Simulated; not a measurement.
Program: an electronic-structure code.

The input (input.yaml):

```yaml
accuracy: low
crystal:
  lattice:
    - [-4.38039, -7.587058, 0.0]
    - [6.570585, -3.793529, 0.0]
    - [0.0, 0.0, 7.605178]
  atoms:
    - { symbol: Eu, position: [0.75, 0.5, 0.0] }
    - { symbol: Al, position: [0.5, 0.3333333, 0.6298] }
    - { symbol: Al, position: [0.5, 0.6666667, 0.3702] }
    - { symbol: Si, position: [0.5, 0.3333333, 0.2617] }
    - { symbol: Si, position: [0.5, 0.6666667, 0.7383] }
    - { symbol: Eu, position: [0.5, 0.0, 0.0] }
    - { symbol: Al, position: [0.25, 0.8333333, 0.6298] }
    - { symbol: Al, position: [0.25, 0.1666667, 0.3702] }
    - { symbol: Si, position: [0.25, 0.8333333, 0.2617] }
    - { symbol: Si, position: [0.25, 0.1666667, 0.7383] }
    - { symbol: Eu, position: [0.25, 0.5, 0.0] }
    - { symbol: Al, position: [0.0, 0.3333333, 0.6298] }
    - { symbol: Al, position: [0.0, 0.6666667, 0.3702] }
    - { symbol: Si, position: [0.0, 0.3333333, 0.2617] }
    - { symbol: Si, position: [0.0, 0.6666667, 0.7383] }
    - { symbol: Eu, position: [0.0, 0.0, 0.0] }
    - { symbol: Al, position: [0.75, 0.8333333, 0.6298] }
    - { symbol: Al, position: [0.75, 0.1666667, 0.3702] }
    - { symbol: Si, position: [0.75, 0.8333333, 0.2617] }
    - { symbol: Si, position: [0.75, 0.1666667, 0.7383] }
basis:
  ecutwfc: 420.0
kpoints:
  mp_grid: { grid: [1, 2, 2] }
hamiltonian:
  xc: pbe
  dispersion: d3bj
scf:
  occupations: { method: fermi_dirac, width: 0.24 }
  lower_state_search: "off"
  max_iter: 2
md:
  timestep: 2
  n_steps: 25
  ensemble: nvt_langevin
  temperature: 300.0
  initial_velocities: maxwell_boltzmann
  seed: 966788
  friction: 0.02
```

Launched with:

```bash
$ dft run input.yaml --threads 1 --pin off --max-ram 3072MiB --backend cpu --events-out ev --progress --plain --runs-dir out
```

Question: What happens when this is run?

Answer: The calculation stopped without meeting its thresholds.

```
[...]
Error: did not converge after 2 iterations: dr2 = 4.68e-1 (threshold 2.00e-8), under the density mixer `msr1`, which `scf.mixing.algorithm: auto` chose by the deck's other keys (type `scf.mixing.algorithm: msr1` to keep it); raise `scf.max_iter`, which need not help a stalled SCF, or adjust the mixing (`scf.mixing`) or, under a smearing, its width (`scf.occupations.width`, in either direction: another width is another result); this run sums exchange and correlation on more points than the dense …
```

Cost: a run of the calculation behind this (20 atoms in its input, 2 SCF iterations) lasted 5.6 s of wall time on one thread of Arm Neoverse V1. The host was shared, so the time is rough. The program was a development build.
